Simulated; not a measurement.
**AgCH₃ (singlet): one geometry, many settings at a displaced geometry (v1)**

Aim: run AgCH₃ (singlet) at one geometry under a spread of methods and options, and see what each costs and gives.

The runs use an electronic-structure code, Gaussian basis; the settings change from run to run.

11 further runs of the same task are left out: 4 that didn't finish, 7 set aside as unsound or not needed.

### Step 1. The system

The geometry is a PBE0/def2-TZVP stationary point (not a proven minimum) with its atoms shifted at random (size 0.040 Å). No spin-orbit coupling is included. Elements past krypton take def2 core potentials.

5 atoms, charge 0, spin multiplicity 1.

Atoms are counted from 1 here; the program's logs count them from 0.

Bond lengths: Ag1–C2 2.086 Å, C2–H3 1.049 Å, C2–H4 1.060 Å, C2–H5 1.124 Å. Angles: Ag1–C2–H3 111.8°, Ag1–C2–H4 104.8°, Ag1–C2–H5 102.2°, H3–C2–H4 112.9°, H3–C2–H5 109.1°, H4–C2–H5 115.4°.

### Step 2. BCCD(T) on RHF/def2-SVP

Input file in.yaml:

```yaml
crystal:
  periodic: [false, false, false]
  atoms:
    - {symbol: Ag, position_ang: [-0.262455, 0.003335, 0.003827]}
    - {symbol: C, position_ang: [1.822811, -0.028025, -0.019054]}
    - {symbol: H, position_ang: [2.197378, -1.007394, -0.058443]}
    - {symbol: H, position_ang: [2.110974, 0.488536, 0.861127]}
    - {symbol: H, position_ang: [2.058434, 0.495952, -0.985205]}
basis:
  gaussian: {orbitals: def2-SVP}
magnetization: {spin_polarized: false}
correlation: {method: bccd_t, electrons: outside_noble_gas, diis_vectors: 4}
```

Run with:

```console
> dft run in.yaml --threads 1 --pin off --events-out ev --progress --plain --max-ram 2393MiB
```

Output:

```text
Functional definition: HF
  name "HF"
  cite "Fock, Z. Phys. 61, 126 (1930) doi:10.1007/BF01340294"
  parent pbe
  exchange = exact_x
  correlation = 0
629 factors; integrals over basis functions are off by at most 1.3e-3 eV
mean field evaluation 1: about -5049.0458 eV, gradient 2.9e1 eV
mean field evaluation 2: about -5049.0633 eV, gradient 2.9e1 eV
mean field evaluation 4: about -5050.9935 eV, gradient 2.1e0 eV
mean field evaluation 8: about -5051.0233 eV, gradient 2.7e-1 eV
mean field evaluation 16: about -5051.0247 eV, gradient 1.2e-6 eV
mean field -5051.02466515 eV, -185.6217327369 hartree, gradient 1.2e-6 eV, S^2 0.000000; 0 other end points of the search recorded, 0 dependent functions left out
5 core orbitals not correlated: weight in the atoms' cores, before any rotation towards them, 1.000 or more for the frozen orbitals, at most 0.000 for the correlated occupied ones
reference -5051.02466515 eV, -185.6217327369 hartree; 9, 9 occupied and 46, 46 virtual orbitals, 629 factors
second order -11.21648541 eV of doubles, -0.00000000 eV of singles
cycle   1  -11.08247835 eV  change    1.3e-1 eV  update   8.7e-2
cycle   2  -11.29843364 eV  change   -2.2e-1 eV  update   2.9e-2
cycle   3  -11.37704263 eV  change   -7.9e-2 eV  update   2.3e-2
cycle   4  -11.36175558 eV  change    1.5e-2 eV  update   9.9e-3
cycle   5  -11.35356076 eV  change    8.2e-3 eV  update   5.3e-3
cycle   6  -11.35432127 eV  change   -7.6e-4 eV  update   1.6e-3
cycle   7  -11.35337729 eV  change    9.4e-4 eV  update   6.9e-4
cycle   8  -11.35390055 eV  change   -5.2e-4 eV  update   2.9e-4
cycle   9  -11.35391190 eV  change   -1.1e-5 eV  update   1.1e-4
cycle  10  -11.35399243 eV  change   -8.1e-5 eV  update   4.8e-5
cycle  11  -11.35399298 eV  change   -5.5e-7 eV  update   2.1e-5
cycle  12  -11.35399277 eV  change    2.2e-7 eV  update   8.8e-6
perturbative correction -0.38060694 eV, -0.0139870471 hartree
Total energy: -5062.75926486 eV, -186.0529713222 hartree
```

It took 7 s on 1 thread of AMD EPYC, shared host.

From the report: correlation -11.7346 eV; largest double amplitude 0.06.

### Step 3. CCSD on RHF/def2-SVP

Changes to in.yaml since step 2:

```diff
@@ -11,2 +11,3 @@
 magnetization: {spin_polarized: false}
-correlation: {method: bccd_t, electrons: outside_noble_gas, diis_vectors: 4}
+correlation: {method: ccsd, electrons: valence}
+output: {forces: true}
```

Launched as before.

Output:

```text
Functional definition: HF
  name "HF"
  cite "Fock, Z. Phys. 61, 126 (1930) doi:10.1007/BF01340294"
  parent pbe
  exchange = exact_x
  correlation = 0
629 factors; integrals over basis functions are off by at most 1.3e-3 eV
mean field evaluation 1: about -5049.0458 eV, gradient 2.9e1 eV
mean field evaluation 2: about -5049.0633 eV, gradient 2.9e1 eV
mean field evaluation 4: about -5050.9935 eV, gradient 2.1e0 eV
mean field evaluation 8: about -5051.0233 eV, gradient 2.7e-1 eV
mean field evaluation 16: about -5051.0247 eV, gradient 1.2e-6 eV
mean field -5051.02466515 eV, -185.6217327369 hartree, gradient 1.2e-6 eV, S^2 0.000000; 0 other end points of the search recorded, 0 dependent functions left out
1 core orbitals not correlated: weight in the atoms' cores, before any rotation towards them, 1.000 or more for the frozen orbitals, at most 0.000 for the correlated occupied ones
reference -5051.02466515 eV, -185.6217327369 hartree; 13, 13 occupied and 46, 46 virtual orbitals, 629 factors
second order -13.74792611 eV of doubles, -0.00000000 eV of singles
cycle   1  -13.30911695 eV  change    4.4e-1 eV  update   1.1e-1
cycle   2  -13.66365342 eV  change   -3.5e-1 eV  update   3.6e-2
cycle   3  -13.76231033 eV  change   -9.9e-2 eV  update   2.8e-2
cycle   4  -13.74728941 eV  change    1.5e-2 eV  update   1.3e-2
cycle   5  -13.74531929 eV  change    2.0e-3 eV  update   6.3e-3
cycle   6  -13.74986154 eV  change   -4.5e-3 eV  update   2.2e-3
cycle   7  -13.74880572 eV  change    1.1e-3 eV  update   9.5e-4
cycle   8  -13.74879961 eV  change    6.1e-6 eV  update   3.4e-4
cycle   9  -13.74904307 eV  change   -2.4e-4 eV  update   1.1e-4
cycle  10  -13.74900416 eV  change    3.9e-5 eV  update   4.3e-5
cycle  11  -13.74902372 eV  change   -2.0e-5 eV  update   1.5e-5
cycle  12  -13.74903456 eV  change   -1.1e-5 eV  update   5.4e-6
cycle  13  -13.74903315 eV  change    1.4e-6 eV  update   2.0e-6
the calculation of the forces begins
Total energy: -5064.77369830 eV, -186.1270003857 hartree
Atom 0 at    -0.262455     0.003335     0.003827 Å, force    -0.338814    -0.133157     0.032618 eV/Å
Atom 1 at     1.822811    -0.028025    -0.019054 Å, force    -1.074604     1.309871    -1.986935 eV/Å
Atom 2 at     2.197378    -1.007394    -0.058443 Å, force     0.624855    -1.856527     0.058812 eV/Å
Atom 3 at     2.110974     0.488536     0.861127 Å, force     0.675408     0.821078     0.992724 eV/Å
Atom 4 at     2.058434     0.495952    -0.985205 Å, force     0.113154    -0.141266     0.902780 eV/Å
Dipole moment:    -0.440952     0.037355    -0.001895 e Å
```

Wall time 16 s (1 thread of AMD EPYC, shared host).

From the report: correlation -13.7490 eV; T1 0.023; largest double amplitude 0.06.

### Step 4. CCSD(T) on UHF/def2-SVP

Changes to in.yaml since step 3:

```diff
@@ -10,4 +10,5 @@
   gaussian: {orbitals: def2-SVP}
-magnetization: {spin_polarized: false}
-correlation: {method: ccsd, electrons: valence}
-output: {forces: true}
+magnetization: {spin_polarized: true, initial_magnetization: 0}
+correlation: {method: ccsd_t, electrons: outside_noble_gas}
+accuracy: high
+scf: {omitted_lower_state_checks: [cluster_reference]}
```

Same command.

Output:

```text
Functional definition: HF
  name "HF"
  cite "Fock, Z. Phys. 61, 126 (1930) doi:10.1007/BF01340294"
  parent pbe
  exchange = exact_x
  correlation = 0
these checks for a lower state are left out or cut short: cluster_reference
1363 factors; integrals over basis functions are off by at most 3.3e-9 eV
mean field evaluation 1: about -5048.9554 eV, gradient 2.0e1 eV
mean field evaluation 2: about -5049.0512 eV, gradient 2.0e1 eV
mean field evaluation 4: about -5050.9860 eV, gradient 1.5e0 eV
mean field evaluation 8: about -5051.0232 eV, gradient 2.1e-1 eV
mean field evaluation 16: about -5051.0248 eV, gradient 1.1e-6 eV
mean field evaluation 32: about -5051.0159 eV, gradient 3.1e-1 eV
mean field -5051.02480334 eV, -185.6217378150 hartree, gradient 2.8e-8 eV, S^2 0.000000; 2 other end points of the search recorded, 0 dependent functions left out
5 core orbitals not correlated: weight in the atoms' cores, before any rotation towards them, 1.000 or more for the frozen orbitals, at most 0.000 for the correlated occupied ones
reference -5051.02480334 eV, -185.6217378150 hartree; 9, 9 occupied and 46, 46 virtual orbitals, 1363 factors
second order -11.21651553 eV of doubles, -0.00000000 eV of singles
cycle   1  -11.07384946 eV  change    1.4e-1 eV  update   8.7e-2
cycle   2  -11.30688502 eV  change   -2.3e-1 eV  update   2.9e-2
cycle   3  -11.38487834 eV  change   -7.8e-2 eV  update   2.3e-2
cycle   4  -11.37867105 eV  change    6.2e-3 eV  update   1.0e-2
cycle   5  -11.37609346 eV  change    2.6e-3 eV  update   4.8e-3
cycle   6  -11.37710493 eV  change   -1.0e-3 eV  update   1.5e-3
cycle   7  -11.37696751 eV  change    1.4e-4 eV  update   5.7e-4
cycle   8  -11.37699329 eV  change   -2.6e-5 eV  update   2.2e-4
cycle   9  -11.37706940 eV  change   -7.6e-5 eV  update   7.6e-5
cycle  10  -11.37704356 eV  change    2.6e-5 eV  update   2.5e-5
cycle  11  -11.37705566 eV  change   -1.2e-5 eV  update   8.6e-6
cycle  12  -11.37705944 eV  change   -3.8e-6 eV  update   2.4e-6
cycle  13  -11.37705970 eV  change   -2.5e-7 eV  update   9.5e-7
cycle  14  -11.37705955 eV  change    1.5e-7 eV  update   3.1e-7
cycle  15  -11.37705939 eV  change    1.6e-7 eV  update   1.1e-7
cycle  16  -11.37705929 eV  change    1.0e-7 eV  update   4.8e-8
cycle  17  -11.37705928 eV  change    8.8e-9 eV  update   2.4e-8
cycle  18  -11.37705951 eV  change   -2.3e-7 eV  update   1.4e-7
cycle  19  -11.37705951 eV  change   -1.1e-9 eV  update   5.3e-8
cycle  20  -11.37705953 eV  change   -2.6e-8 eV  update   1.5e-8
cycle  21  -11.37705954 eV  change   -6.3e-9 eV  update   5.7e-9
cycle  22  -11.37705954 eV  change  -8.4e-10 eV  update   2.1e-9
perturbative correction -0.35571426 eV, -0.0130722578 hartree
Total energy: -5062.75757713 eV, -186.0529092993 hartree
Checks for a lower state left out: cluster_reference
```

It took 34 s on 1 thread of AMD EPYC, shared host; peak memory 0.39 GiB.

From the report: ⟨S²⟩ of the determinant 0.000 (pure singlet: 0.00); correlation -11.7328 eV; T1 0.022; largest double amplitude 0.06.

### Step 5. All runs side by side

Where basis and cores are those of an earlier RCCSDT(Q)/def2-SVP run (-5062.7683 eV), and the state is the same kind, the miss against it is given.

| level | correlated | functions | energy (eV) | from RCCSDT(Q) (meV) | time |
| --- | --- | --- | --- | --- | --- |
| BCCD(T) on RHF/def2-SVP | outside noble gas | 60 | -5062.7593 | 9.0 | 7 s |
| CCSD on RHF/def2-SVP | valence | 60 | -5064.7737 |  | 16 s |
| CCSD(T) on UHF/def2-SVP | outside noble gas | 60 | -5062.7576 | 10.7 | 34 s |

### Step 6. Results

| quantity | value |
| --- | --- |
| runs | 3 |
| quickest | BCCD(T) on RHF/def2-SVP, 7 s |
| slowest | CCSD(T) on UHF/def2-SVP, 34 s |

In words: Total energies in different bases, with other cores or another treatment of relativity can't be set against each other. CCSD(T) on UHF/def2-SVP took 5 times as long as BCCD(T) on RHF/def2-SVP; the jobs differ in more than the method. Among the correlated runs with a miss given, it spans +9 to +11 meV.
